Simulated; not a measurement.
# SiRu: an energy map of one atom

The task, for SiRu: map the energy of atom 1 (Si) over a plane.

Method: DFT PBEsol, scalar-relativistic, plane waves, PAW.

## 1. The structure to begin with

The structure is cubic, space group Pm-3m (No. 221). The conventional cell has a = 2.916 Å, b = 2.916 Å, c = 2.916 Å, α = 90.00°, β = 90.00°, γ = 90.00°. Si (site symmetry m-3m) has 8 Ru at 2.53 Å as nearest neighbours. Ru (site symmetry m-3m) is surrounded by 8 Si at 2.53 Å.

As a file:

```cif
data_structure
_symmetry_space_group_name_H-M 'P 1'
_symmetry_Int_Tables_number 1
_cell_length_a 2.9161
_cell_length_b 2.9161
_cell_length_c 2.9161
_cell_angle_alpha 90.000
_cell_angle_beta 90.000
_cell_angle_gamma 90.000
_cell_volume 24.80
loop_
_atom_site_label
_atom_site_type_symbol
_atom_site_fract_x
_atom_site_fract_y
_atom_site_fract_z
_atom_site_occupancy
Si1 Si 0.50000 0.50000 0.50000 1
Ru1 Ru 0.00000 0.00000 0.00000 1
```

It goes back to an entry of the Materials Project, which need not be the stable form.

No relaxation comes first: the listed cell is the starting point.

## 2. The undisturbed cell

input.yaml reads:

```yaml
crystal:
  lattice:
    - [2.91612407, 0.0, 0.0]
    - [0.0, 2.91612407, 0.0]
    - [0.0, 0.0, 2.91612407]
  atoms:
    - { symbol: Si, position: [0.5, 0.5, 0.5] }
    - { symbol: Ru, position: [0.0, 0.0, 0.0] }
basis:
  ecutwfc: 420
kpoints:
  mp_grid: { grid: [16, 16, 16] }
hamiltonian:
  xc: pbesol
scf:
  occupations: { method: gaussian, width: 0.15 }
output:
  forces: true
  stress: true
  eigenvalues: true
```

On the command line:

```sh
dft run input.yaml --threads 1 --pin off --max-ram 1228MiB --backend cpu --events-out ev --progress --plain --runs-dir out
```

Output:

```text
Warning: RAYON_NUM_THREADS=1 ignored (pool sized by the plan → 1); use --threads N
Engine: dft, aarch64-unknown-linux-gnu
Pseudopotentials: kind: paw
Pseudopotential: Si, paw, valence charge 4, recommended cutoff 420 eV (normal), Si.paw
Pseudopotential: Ru, paw, valence charge 16, recommended cutoff 420 eV (normal), Ru.paw
Functional definition: PBEsol
  exchange = pbesol_x
  correlation = pbesol_c
Crystal: 2 atoms, lattice volume = 24.798 Å³
Basis set: ecut = 420 eV, 461 PW (Γ), exchange–correlation on 40×40×40 points (8 copies of the dense FFT grid, shifted against one another)
Bands: 14, of which v1, the nominal top of the filled ones, is band 10 counted from 1 (9 counted from 0)
Symmetry: 48 space group operations
Space group: Pm-3m (ITA 221), of the structure as read, at distance tolerance 2.9e-5 Å
k-points: 165 of 4096
Non-local potential: Si, projectors of the file, l = 0: 2, l = 1: 2, l = 2: 2
Non-local potential: Ru, projectors of the file, l = 0: 3, l = 1: 2, l = 2: 2, l = 3: 1
PAW form: soft (Blöchl's): semilocal exchange-correlation on the pseudo side does not see the compensation charge
PAW frozen core: Si, regenerated for the run's functional, and the local potential with it (the file was generated under x = pbe(κ = 0.804, μ = 0.2195149727645171), c = pbe(β = 0.06672455060314922))
PAW frozen core: Ru, regenerated for the run's functional, and the local potential with it (the file was generated under x = pbe(κ = 0.804, μ = 0.2195149727645171), c = pbe(β = 0.06672455060314922))
PAW one-centre angular grid: Si, 110 points (default); XC on 64 Gauss nodes
PAW one-centre angular grid: Ru, 590 points (default); XC on 64 Gauss nodes
Initial density: superposition of atomic densities (neutral atoms: chi_scale 0, normalization atom), corrected by the library's trained network
Initial wavefunctions: pseudopotential atomic-orbital guess
Functional: x = pbesol(κ = 0.804, μ = 0.12345679012345678), c = pbesol(β = 0.046)
SCF iter   1: F=—  HF=-6439.435481 eV  |F-HF|=—  |Δ(HF+E_count)|=         —  Δρ=1.07e-2  dr2=3.28e-2  ethr=1.77e-3  ⟨swp⟩=5.1  Hψ=12287  notcnv=0
preconditioner: auto → none  [metal: Δε(μ)=0.032 eV  Ē_g=9.022 eV  σ=0.150 eV  W_gap=0.12  n_scr=6 (ndim 8)  ℏωp=25.8 eV  f_vac=0.000  D(μ)=0.39/eV (n_scr^D=0)  sad-step TF]
SCF iter   2: F=—  HF=-6439.430436 eV  |F-HF|=—  |Δ(HF+E_count)|=   5.04e-3  Δρ=6.27e-3  dr2=1.25e-2  ethr=1.64e-4  ⟨swp⟩=1.0  Hψ=3631  notcnv=0
SCF iter   3: F=—  HF=-6439.427800 eV  |F-HF|=—  |Δ(HF+E_count)|=   2.64e-3  Δρ=5.89e-4  dr2=5.65e-5  ethr=6.26e-5  ⟨swp⟩=2.5  Hψ=3380  notcnv=0
SCF iter   4: F=—  HF=-6439.427837 eV  |F-HF|=—  |Δ(HF+E_count)|=   3.72e-5  Δρ=1.52e-4  dr2=4.47e-6  ethr=2.83e-7  ⟨swp⟩=2.0  Hψ=3542  notcnv=0
iter 5 did not close the SCF: its close was put off for the readings that it lacked (scf_convergence_deferred on its scf_iter line)
SCF iter   5: F=-6439.427836 eV  HF=-6439.427836 eV  |F-HF|=2.90e-8  |Δ(HF+E_count)|=   6.08e-7  Δρ=1.64e-5  dr2=4.75e-8  ethr=2.24e-8  ⟨swp⟩=2.6  Hψ=3752  notcnv=0
SCF iter   6: F=-6439.427836 eV  HF=-6439.427836 eV  |F-HF|=2.73e-10  |Δ(HF+E_count)|=   7.15e-9  Δρ=1.86e-6  dr2=4.20e-10  ethr=2.37e-10  ⟨swp⟩=2.5  Hψ=8181  notcnv=0
SCF 1 converged in 6 iterations: F = -6439.427836 eV  dr2 = 4.20e-10
SCF converged after 6 iterations
Free energy (F): -6439.427836 eV
Harris-Foulkes:  -6439.427836 eV  (|F-HF|=2.73e-10)
Internal energy: -6439.423595 eV  (E = F + TS)
E sigma→0 (E₀):  -6439.425715 eV
Entropy (-TS):   -0.004241 eV (-2.121 meV/atom)
Fermi energy:    19.631926 eV
--- Per-component energies (eV) ---
  E_band       = -68.205757
  E_kinetic    = 563.182031
  E_local      = -1649.618733  (includes V_loc(G=0)·N_el)
  E_nonlocal   = 370.204927
  E_hartree    = 582.000046
  E_xc         = -247.666984
  E_vxc        = -290.194247  (∫ρ·V_xc dr)
  E_paw        = -3898.960152  (= ΣΔE_a)
  E_vpaw       = -225.778858  (= ΣTr[D̂ρ^β])
  E_aug_tail   = -0.000227  (compensation charges beyond the density's cutoff)
  E_ewald      = -2158.849359
  E_core_change = 0.284857  (= ΣΔE_core)
  E_smearing   = -0.004241  (= −TS)
  E_closure    = 0.000000  (closes the sum)
  Σ components = -6439.427836   (vs F -6439.427836, Δ=0.00e0)
--- Forces (eV/Å), atoms counted from 1 ---
  atom   1  Si    -0.00000000     0.00000000     0.00000000
  atom   2  Ru    -0.00000000     0.00000000     0.00000000
  max |Σ_I F_I| component: 1.04e-30 eV/Å
--- Stress (GPa, compression-positive) ---
       -1.706471      -0.000000       0.000000
       -0.000000      -1.706471       0.000000
        0.000000       0.000000      -1.706471
  P = ⅓ Tr σ = -1.7065 GPa (-17.065 kbar)
--- Band table (eV; the first three rows and the last of 165) ---
  k-point 0: bands = ["-53.3135", "-23.2701", "-23.2701", "-23.2701", "6.3126", "14.3470", "14.3470", "18.6258", "18.6258", "18.6258", "22.1613", "22.1613", "22.1613", "28.9384"]
  k-point 1: bands = ["-53.3127", "-23.2811", "-23.2691", "-23.2691", "6.3892", "14.3557", "14.3786", "18.4567", "18.4567", "18.6380", "21.8724", "22.3850", "22.3850", "28.7409"]
  k-point 2: bands = ["-53.3102", "-23.3125", "-23.2664", "-23.2664", "6.6165", "14.3515", "14.4707", "18.0521", "18.0521", "18.6732", "21.2181", "22.9550", "22.9550", "28.2134"]
  k-point 164: bands = ["-53.2468", "-23.4813", "-23.4813", "-23.4813", "12.3966", "12.3966", "12.3966", "16.3360", "20.3065", "20.3065", "22.2935", "22.2935", "22.2935", "26.0007"]
```

Run time: 3.4 s. Hardware: 1 thread of an Arm CPU, shared host; peak memory 0.32 GiB.

Reference values: F = -6439.4278 eV; pressure -1.71 GPa; largest force 0.000 eV/Å; gap on the mesh none (metal).

## 3. Next: an energy map of one atom

Atom 1 (Si) is moved by p along (0.707, 0.707, 0.000) and q along (0.000, 0.000, 1.000) (Å), all else fixed; its images in the other cells move with it. Points alike by symmetry are run once.

## 4. At p = -0.600, q = -0.600

input.yaml, as its differences from that of step 2:

```diff
@@ -6,3 +6,3 @@
   atoms:
-    - { symbol: Si, position: [0.5, 0.5, 0.5] }
+    - { symbol: Si, position: [0.3545109678, 0.3545109678, 0.2942474375] }
     - { symbol: Ru, position: [0.0, 0.0, 0.0] }
```

On the command line:

```sh
dft run input.yaml --threads 1 --pin off --max-ram 1228MiB --backend cpu --events-out ev --progress --plain --runs-dir out
```

Output:

```text
Warning: RAYON_NUM_THREADS=1 ignored (pool sized by the plan → 1); use --threads N
[... 7 set-up lines as earlier in the session ...]
Crystal: 2 atoms, lattice volume = 24.798 Å³
Basis set: ecut = 420 eV, 461 PW (Γ), exchange–correlation on 40×40×40 points (8 copies of the dense FFT grid, shifted against one another)
Bands: 14, of which v1, the nominal top of the filled ones, is band 10 counted from 1 (9 counted from 0)
Symmetry: 2 space group operations
Space group: Cm (ITA 8), of the structure as read, at distance tolerance 2.9e-5 Å
k-points: 1098 of 4096 (time reversal used)
[... 10 set-up lines as earlier in the session ...]
SCF iter   1: F=—  HF=-6433.741338 eV  |F-HF|=—  |Δ(HF+E_count)|=         —  Δρ=7.82e-3  dr2=7.93e-3  ethr=1.77e-3  ⟨swp⟩=5.1  Hψ=88193  notcnv=0
preconditioner: auto → none  [metal: Δε(μ)=0.023 eV  Ē_g=9.784 eV  σ=0.150 eV  W_gap=0.09  n_scr=6 (ndim 8)  ℏωp=25.8 eV  f_vac=0.000  D(μ)=0.19/eV (n_scr^D=0)  sad-step TF]
SCF iter   2: F=—  HF=-6433.738637 eV  |F-HF|=—  |Δ(HF+E_count)|=   2.70e-3  Δρ=4.19e-3  dr2=2.55e-3  ethr=3.96e-5  ⟨swp⟩=2.1  Hψ=33537  notcnv=0
SCF iter   3: F=—  HF=-6433.737652 eV  |F-HF|=—  |Δ(HF+E_count)|=   9.84e-4  Δρ=7.77e-4  dr2=1.25e-4  ethr=1.28e-5  ⟨swp⟩=2.1  Hψ=25073  notcnv=0
SCF iter   4: F=—  HF=-6433.737609 eV  |F-HF|=—  |Δ(HF+E_count)|=   4.35e-5  Δρ=1.92e-4  dr2=5.04e-6  ethr=6.26e-7  ⟨swp⟩=2.1  Hψ=22261  notcnv=0
SCF iter   5: F=—  HF=-6433.737657 eV  |F-HF|=—  |Δ(HF+E_count)|=   4.85e-5  Δρ=5.76e-5  dr2=3.39e-7  ethr=2.52e-8  ⟨swp⟩=2.0  Hψ=26259  notcnv=0
SCF iter   6: F=-6433.737657 eV  HF=-6433.737657 eV  |F-HF|=2.03e-8  |Δ(HF+E_count)|=   1.39e-7  Δρ=1.46e-5  dr2=3.42e-8  ethr=5.00e-10  ⟨swp⟩=5.3  Hψ=71344  notcnv=0
SCF 1 converged in 6 iterations: F = -6433.737657 eV  dr2 = 3.42e-8
SCF converged after 6 iterations
Free energy (F): -6433.737657 eV
Harris-Foulkes:  -6433.737657 eV  (|F-HF|=2.03e-8)
Internal energy: -6433.735501 eV  (E = F + TS)
E sigma→0 (E₀):  -6433.736579 eV
Entropy (-TS):   -0.002156 eV (-1.078 meV/atom)
Fermi energy:    19.345859 eV
--- Per-component energies (eV) ---
  E_band       = -77.790129
  E_kinetic    = 580.648710
  E_local      = -1782.176894  (includes V_loc(G=0)·N_el)
  E_nonlocal   = 381.651789
  E_hartree    = 634.126956
  E_xc         = -251.771704
  E_vxc        = -295.246154  (∫ρ·V_xc dr)
  E_paw        = -3902.866392  (= ΣΔE_a)
  E_vpaw       = -230.916201  (= ΣTr[D̂ρ^β])
  E_aug_tail   = -0.000218  (compensation charges beyond the density's cutoff)
  E_ewald      = -2093.632604
  E_core_change = 0.284857  (= ΣΔE_core)
  E_smearing   = -0.002156  (= −TS)
  E_closure    = -0.000000  (closes the sum)
  Σ components = -6433.737657   (vs F -6433.737657, Δ=0.00e0)
--- Forces (eV/Å), atoms counted from 1 ---
  atom   1  Si    14.56655751    14.56655751    13.63120623
  atom   2  Ru   -14.56667862   -14.56667862   -13.63132421
  max |Σ_I F_I| component: 1.21e-4 eV/Å
--- Stress (GPa, compression-positive) ---
      108.432803      89.276429      83.040175
       89.276429     108.432803      83.040175
       83.040179      83.040179      73.671060
  P = ⅓ Tr σ = 96.8456 GPa (968.456 kbar)
--- Band table (eV; the first three rows and the last of 1098) ---
  k-point 0: bands = ["-53.5546", "-24.2770", "-23.4615", "-23.3018", "6.6289", "12.5888", "12.9964", "16.3873", "18.1150", "18.1283", "23.7260", "23.8174", "25.3102", "27.5524"]
  k-point 1: bands = ["-53.5537", "-24.2789", "-23.4606", "-23.3104", "6.7016", "12.6125", "13.0243", "16.3531", "18.0226", "18.0768", "23.3995", "23.8680", "25.3008", "27.9897"]
  k-point 2: bands = ["-53.5513", "-24.2844", "-23.4578", "-23.3346", "6.9162", "12.6813", "13.0884", "16.2507", "17.7453", "17.9895", "22.4578", "24.2495", "25.5366", "28.4958"]
  k-point 1097: bands = ["-53.4861", "-24.5036", "-23.7028", "-23.5286", "11.5096", "12.1972", "12.4768", "17.3925", "19.1918", "19.4243", "21.1617", "21.9107", "22.6056", "26.1951"]
```

Wall time 37 s (1 thread of an Arm CPU, shared host); peak memory 0.7 GiB.

## 5. p = -0.600, q = 0.000

input.yaml, as its differences from that of step 4:

```diff
@@ -6,3 +6,3 @@
   atoms:
-    - { symbol: Si, position: [0.3545109678, 0.3545109678, 0.2942474375] }
+    - { symbol: Si, position: [0.3545109678, 0.3545109678, 0.5] }
     - { symbol: Ru, position: [0.0, 0.0, 0.0] }
```

On the command line:

```sh
dft run input.yaml --threads 1 --pin off --max-ram 1228MiB --backend cpu --events-out ev --progress --plain --runs-dir out
```

Output:

```text
[... 32 lines left out ...]
SCF 1 converged in 6 iterations: F = -6437.880447 eV  dr2 = 8.62e-9
SCF converged after 6 iterations
Free energy (F): -6437.880447 eV
Harris-Foulkes:  -6437.880447 eV  (|F-HF|=3.82e-9)
Internal energy: -6437.877921 eV  (E = F + TS)
E sigma→0 (E₀):  -6437.879184 eV
Entropy (-TS):   -0.002526 eV (-1.263 meV/atom)
Fermi energy:    19.646828 eV
--- Per-component energies (eV) ---
  E_band       = -72.911174
  E_kinetic    = 570.748483
  E_local      = -1708.216480  (includes V_loc(G=0)·N_el)
  E_nonlocal   = 374.025416
  E_hartree    = 605.355132
  E_xc         = -249.680634
  E_vxc        = -292.713311  (∫ρ·V_xc dr)
  E_paw        = -3900.258202  (= ΣΔE_a)
  E_vpaw       = -227.465009  (= ΣTr[D̂ρ^β])
  E_aug_tail   = -0.000204  (compensation charges beyond the density's cutoff)
  E_ewald      = -2130.136289
  E_core_change = 0.284857  (= ΣΔE_core)
  E_smearing   = -0.002526  (= −TS)
  E_closure    = -0.000000  (closes the sum)
  Σ components = -6437.880447   (vs F -6437.880447, Δ=0.00e0)
--- Forces (eV/Å), atoms counted from 1 ---
  atom   1  Si     5.08175480     5.08175480     0.00000000
  atom   2  Ru    -5.08169590    -5.08169590     0.00000000
  max |Σ_I F_I| component: 5.89e-5 eV/Å
--- Stress (GPa, compression-positive) ---
       28.061983      36.974947       0.000000
       36.974947      28.061983       0.000000
        0.000000       0.000000      54.189941
  P = ⅓ Tr σ = 36.7713 GPa (367.713 kbar)
--- Band table (eV; the first three rows and the last of 657) ---
  k-point 0: bands = ["-53.4115", "-23.5865", "-23.5198", "-23.2179", "6.4226", "13.4656", "13.7660", "17.0933", "18.2837", "18.5804", "23.0169", "23.1205", "23.8945", "28.2959"]
  k-point 1: bands = ["-53.4106", "-23.5987", "-23.5187", "-23.2168", "6.5026", "13.4968", "13.7987", "17.0181", "18.2907", "18.4228", "22.4046", "23.3305", "24.3707", "28.0540"]
  k-point 2: bands = ["-53.4080", "-23.6333", "-23.5156", "-23.2138", "6.7390", "13.5651", "13.8942", "16.8262", "18.0321", "18.3061", "21.4338", "23.8674", "25.0549", "27.4543"]
  k-point 656: bands = ["-53.3434", "-23.8234", "-23.7346", "-23.4341", "11.5641", "12.1808", "12.7082", "16.9310", "19.7970", "20.0414", "21.4828", "22.0957", "22.3586", "26.0560"]
```

Run time: 30 s. Hardware: 1 thread of an Arm CPU, shared host; peak memory 0.53 GiB.

## 6. Point p = 0.000, q = -0.600

input.yaml, as its differences from that of step 5:

```diff
@@ -6,3 +6,3 @@
   atoms:
-    - { symbol: Si, position: [0.3545109678, 0.3545109678, 0.5] }
+    - { symbol: Si, position: [0.5, 0.5, 0.2942474375] }
     - { symbol: Ru, position: [0.0, 0.0, 0.0] }
```

On the command line:

```sh
dft run input.yaml --threads 1 --pin off --max-ram 1228MiB --backend cpu --events-out ev --progress --plain --runs-dir out
```

Output:

```text
Warning: RAYON_NUM_THREADS=1 ignored (pool sized by the plan → 1); use --threads N
[... 7 set-up lines as earlier in the session ...]
Crystal: 2 atoms, lattice volume = 24.798 Å³
Basis set: ecut = 420 eV, 461 PW (Γ), exchange–correlation on 40×40×40 points (8 copies of the dense FFT grid, shifted against one another)
Bands: 14, of which v1, the nominal top of the filled ones, is band 10 counted from 1 (9 counted from 0)
Symmetry: 8 space group operations
Space group: P4mm (ITA 99), of the structure as read, at distance tolerance 2.9e-5 Å
k-points: 405 of 4096 (time reversal used)
[... 10 set-up lines as earlier in the session ...]
SCF iter   1: F=—  HF=-6438.349505 eV  |F-HF|=—  |Δ(HF+E_count)|=         —  Δρ=9.76e-3  dr2=2.16e-2  ethr=1.77e-3  ⟨swp⟩=5.0  Hψ=33100  notcnv=0
preconditioner: auto → none  [metal: Δε(μ)=0.036 eV  Ē_g=9.413 eV  σ=0.150 eV  W_gap=0.14  n_scr=6 (ndim 8)  ℏωp=25.8 eV  f_vac=0.000  D(μ)=0.22/eV (n_scr^D=0)  sad-step TF]
SCF iter   2: F=—  HF=-6438.344975 eV  |F-HF|=—  |Δ(HF+E_count)|=   4.53e-3  Δρ=5.83e-3  dr2=8.80e-3  ethr=1.08e-4  ⟨swp⟩=1.0  Hψ=8911  notcnv=0
SCF iter   3: F=—  HF=-6438.343045 eV  |F-HF|=—  |Δ(HF+E_count)|=   1.93e-3  Δρ=4.92e-4  dr2=1.78e-5  ethr=4.40e-5  ⟨swp⟩=2.6  Hψ=9052  notcnv=0
SCF iter   4: F=—  HF=-6438.343089 eV  |F-HF|=—  |Δ(HF+E_count)|=   4.48e-5  Δρ=1.41e-4  dr2=4.23e-6  ethr=8.91e-8  ⟨swp⟩=2.0  Hψ=8558  notcnv=0
SCF iter   5: F=—  HF=-6438.343088 eV  |F-HF|=—  |Δ(HF+E_count)|=   9.44e-7  Δρ=3.75e-5  dr2=3.42e-7  ethr=2.12e-8  ⟨swp⟩=2.1  Hψ=8781  notcnv=0
SCF iter   6: F=-6438.343088 eV  HF=-6438.343088 eV  |F-HF|=3.60e-9  |Δ(HF+E_count)|=   1.22e-7  Δρ=7.66e-6  dr2=5.75e-9  ethr=5.00e-10  ⟨swp⟩=5.2  Hψ=26110  notcnv=0
SCF 1 converged in 6 iterations: F = -6438.343088 eV  dr2 = 5.75e-9
SCF converged after 6 iterations
Free energy (F): -6438.343088 eV
Harris-Foulkes:  -6438.343088 eV  (|F-HF|=3.60e-9)
Internal energy: -6438.340324 eV  (E = F + TS)
E sigma→0 (E₀):  -6438.341706 eV
Entropy (-TS):   -0.002764 eV (-1.382 meV/atom)
Fermi energy:    19.666933 eV
--- Per-component energies (eV) ---
  E_band       = -72.749854
  E_kinetic    = 569.290225
  E_local      = -1699.226924  (includes V_loc(G=0)·N_el)
  E_nonlocal   = 373.162136
  E_hartree    = 601.698547
  E_xc         = -249.402764
  E_vxc        = -292.373062  (∫ρ·V_xc dr)
  E_paw        = -3899.918255  (= ΣΔE_a)
  E_vpaw       = -227.000364  (= ΣTr[D̂ρ^β])
  E_aug_tail   = -0.000218  (compensation charges beyond the density's cutoff)
  E_ewald      = -2134.227929
  E_core_change = 0.284857  (= ΣΔE_core)
  E_smearing   = -0.002764  (= −TS)
  E_closure    = -0.000000  (closes the sum)
  Σ components = -6438.343088   (vs F -6438.343088, Δ=0.00e0)
--- Forces (eV/Å), atoms counted from 1 ---
  atom   1  Si    -0.00000000     0.00000000     4.02323510
  atom   2  Ru    -0.00000000     0.00000000    -4.02326224
  max |Σ_I F_I| component: 2.71e-5 eV/Å
--- Stress (GPa, compression-positive) ---
       37.905243       0.000000       0.000000
        0.000000      37.905243       0.000000
        0.000000       0.000000      13.809328
  P = ⅓ Tr σ = 29.8733 GPa (298.733 kbar)
--- Band table (eV; the first three rows and the last of 405) ---
  k-point 0: bands = ["-53.4245", "-23.5492", "-23.5492", "-23.2138", "6.3357", "13.5567", "13.9488", "17.6151", "18.2320", "18.2320", "22.7390", "22.7390", "23.9234", "26.8908"]
  k-point 1: bands = ["-53.4237", "-23.5483", "-23.5483", "-23.2244", "6.4052", "13.5814", "13.9583", "17.6244", "18.1206", "18.1206", "22.8848", "22.8848", "23.3395", "27.5760"]
  k-point 2: bands = ["-53.4213", "-23.5457", "-23.5457", "-23.2544", "6.6110", "13.6529", "13.9623", "17.6508", "17.8330", "17.8330", "22.3266", "23.2771", "23.2771", "28.8378"]
  k-point 404: bands = ["-53.3561", "-23.7817", "-23.7817", "-23.4143", "11.1368", "12.7094", "12.7094", "16.8822", "19.8732", "20.0754", "21.0195", "21.0195", "23.2633", "26.8388"]
```

It took 14 s on 1 thread of an Arm CPU, shared host; peak memory 0.43 GiB.

## 7. p = -0.600, q = -0.300

input.yaml, as its differences from that of step 6:

```diff
@@ -6,3 +6,3 @@
   atoms:
-    - { symbol: Si, position: [0.5, 0.5, 0.2942474375] }
+    - { symbol: Si, position: [0.3545109678, 0.3545109678, 0.3971237187] }
     - { symbol: Ru, position: [0.0, 0.0, 0.0] }
```

On the command line:

```sh
dft run input.yaml --threads 1 --pin off --max-ram 1228MiB --backend cpu --events-out ev --progress --plain --runs-dir out
```

Output:

```text
[... 31 lines left out ...]
SCF 1 converged in 6 iterations: F = -6436.850918 eV  dr2 = 1.08e-8
SCF converged after 6 iterations
Free energy (F): -6436.850918 eV
Harris-Foulkes:  -6436.850918 eV  (|F-HF|=5.19e-9)
Internal energy: -6436.848707 eV  (E = F + TS)
E sigma→0 (E₀):  -6436.849812 eV
Entropy (-TS):   -0.002210 eV (-1.105 meV/atom)
Fermi energy:    19.627195 eV
--- Per-component energies (eV) ---
  E_band       = -74.210737
  E_kinetic    = 573.501657
  E_local      = -1728.482208  (includes V_loc(G=0)·N_el)
  E_nonlocal   = 375.972882
  E_hartree    = 613.301044
  E_xc         = -250.279312
  E_vxc        = -293.443540  (∫ρ·V_xc dr)
  E_paw        = -3900.931942  (= ΣΔE_a)
  E_vpaw       = -228.359227  (= ΣTr[D̂ρ^β])
  E_aug_tail   = -0.000199  (compensation charges beyond the density's cutoff)
  E_ewald      = -2120.215486
  E_core_change = 0.284857  (= ΣΔE_core)
  E_smearing   = -0.002210  (= −TS)
  E_closure    = -0.000000  (closes the sum)
  Σ components = -6436.850918   (vs F -6436.850918, Δ=0.00e0)
--- Forces (eV/Å), atoms counted from 1 ---
  atom   1  Si     7.45905959     7.45905959     6.91299234
  atom   2  Ru    -7.45911234    -7.45911234    -6.91305748
  max |Σ_I F_I| component: 6.51e-5 eV/Å
--- Stress (GPa, compression-positive) ---
       47.963563      49.722389      45.632262
       49.722389      47.963563      45.632262
       45.632260      45.632260      62.145608
  P = ⅓ Tr σ = 52.6909 GPa (526.909 kbar)
--- Band table (eV; the first three rows and the last of 1098) ---
  k-point 0: bands = ["-53.4434", "-23.8398", "-23.3847", "-23.2799", "6.4990", "13.2763", "13.4458", "16.8384", "18.3146", "18.4078", "23.2819", "23.3442", "24.2962", "28.5870"]
  k-point 1: bands = ["-53.4425", "-23.8443", "-23.3911", "-23.2789", "6.5770", "13.3064", "13.4757", "16.7791", "18.2698", "18.3034", "22.7324", "23.5301", "24.6579", "28.3512"]
  k-point 2: bands = ["-53.4400", "-23.8581", "-23.4083", "-23.2759", "6.8079", "13.3737", "13.5625", "16.6165", "17.9199", "18.2832", "21.7729", "24.0143", "25.2293", "27.7639"]
  k-point 1097: bands = ["-53.3750", "-24.0638", "-23.6143", "-23.5035", "11.6033", "12.2442", "12.4811", "17.0776", "19.7208", "19.8319", "21.5731", "22.0462", "22.4053", "26.2936"]
```

Wall time 36 s (1 thread of an Arm CPU, shared host); peak memory 0.7 GiB.

(Continued in part 2 of 2.)
